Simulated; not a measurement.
**Se²⁺ in [Ar] 3d10 4s2 4p2: an all-electron calculation**

What are the levels of the selenium ion Se2+, how large are its shells, and how does its energy divide?

Program: a radial shooting solver on a logarithmic mesh, Libxc functionals. Level of theory: scalar-relativistic Kohn-Sham, PBE, spin-polarised, spherical densities, point nucleus; open shells are filled with parallel spins first. These are calculated values, not measurements, unless marked.

### Step 1. What is computed

| Item | Value |
| --- | --- |
| element | selenium (Z = 34) |
| charge | +2 |
| electrons | 32 |
| configuration | [Ar] 3d10 4s2 4p2 |

Outer shells as boxes (Hund's rule):

Se²⁺
```
[Ar] core
3d [↑↓][↑↓][↑↓][↑↓][↑↓]
4s [↑↓]
4p [↑ ][↑ ][  ]
```

### Step 2. Self-consistent calculation

Input:

```text
Z 34
configuration [Ar] 3d10 4s2 4p2
relativity scalar-relativistic
functional pbe,pbe
spin polarised
nucleus point
c 137.035999084
```

Command:

```sh
python run_ks.py task.json out
```

All runs below come from this command, one after another.

What does the calculation give?

As calculated:

```
                        quantity                   value
                    total energy     -2428.85812 hartree
exchange-correlation share of it                  3.59 %
                            −T/E                  1.0205
          highest occupied level       4p up, -26.368 eV
    most extended occupied level  4p up, <r> = 1.98 bohr
 radius at density 0.001 e/bohr³               3.57 bohr
    maxima of the radial density                       3
         ionisation energy, NIST         31.70 (exp.) eV
```

**Reading.** 4 principal shells are occupied and 3 maxima appear in the radial density; where shells overlap, one shows as a shoulder or not at all. Relativity lifts −T/E to 1.020. The top level binds by 26.368 eV, 83 % of the NIST ionisation energy of 31.70 eV; the potential of a semilocal functional falls off too fast, so its top eigenvalue is too shallow. Open shells are spherical and high-spin; term and fine-structure splittings are not resolved.

**Sources of the measured values.**

NIST reports: ionisation energy of Se²⁺ 31.697 ± 0.019 eV.

Time and hardware: the run behind this took 0.2 s (wall time) on one thread of Intel Xeon Platinum 8488C. The host was shared, so the time is rough.
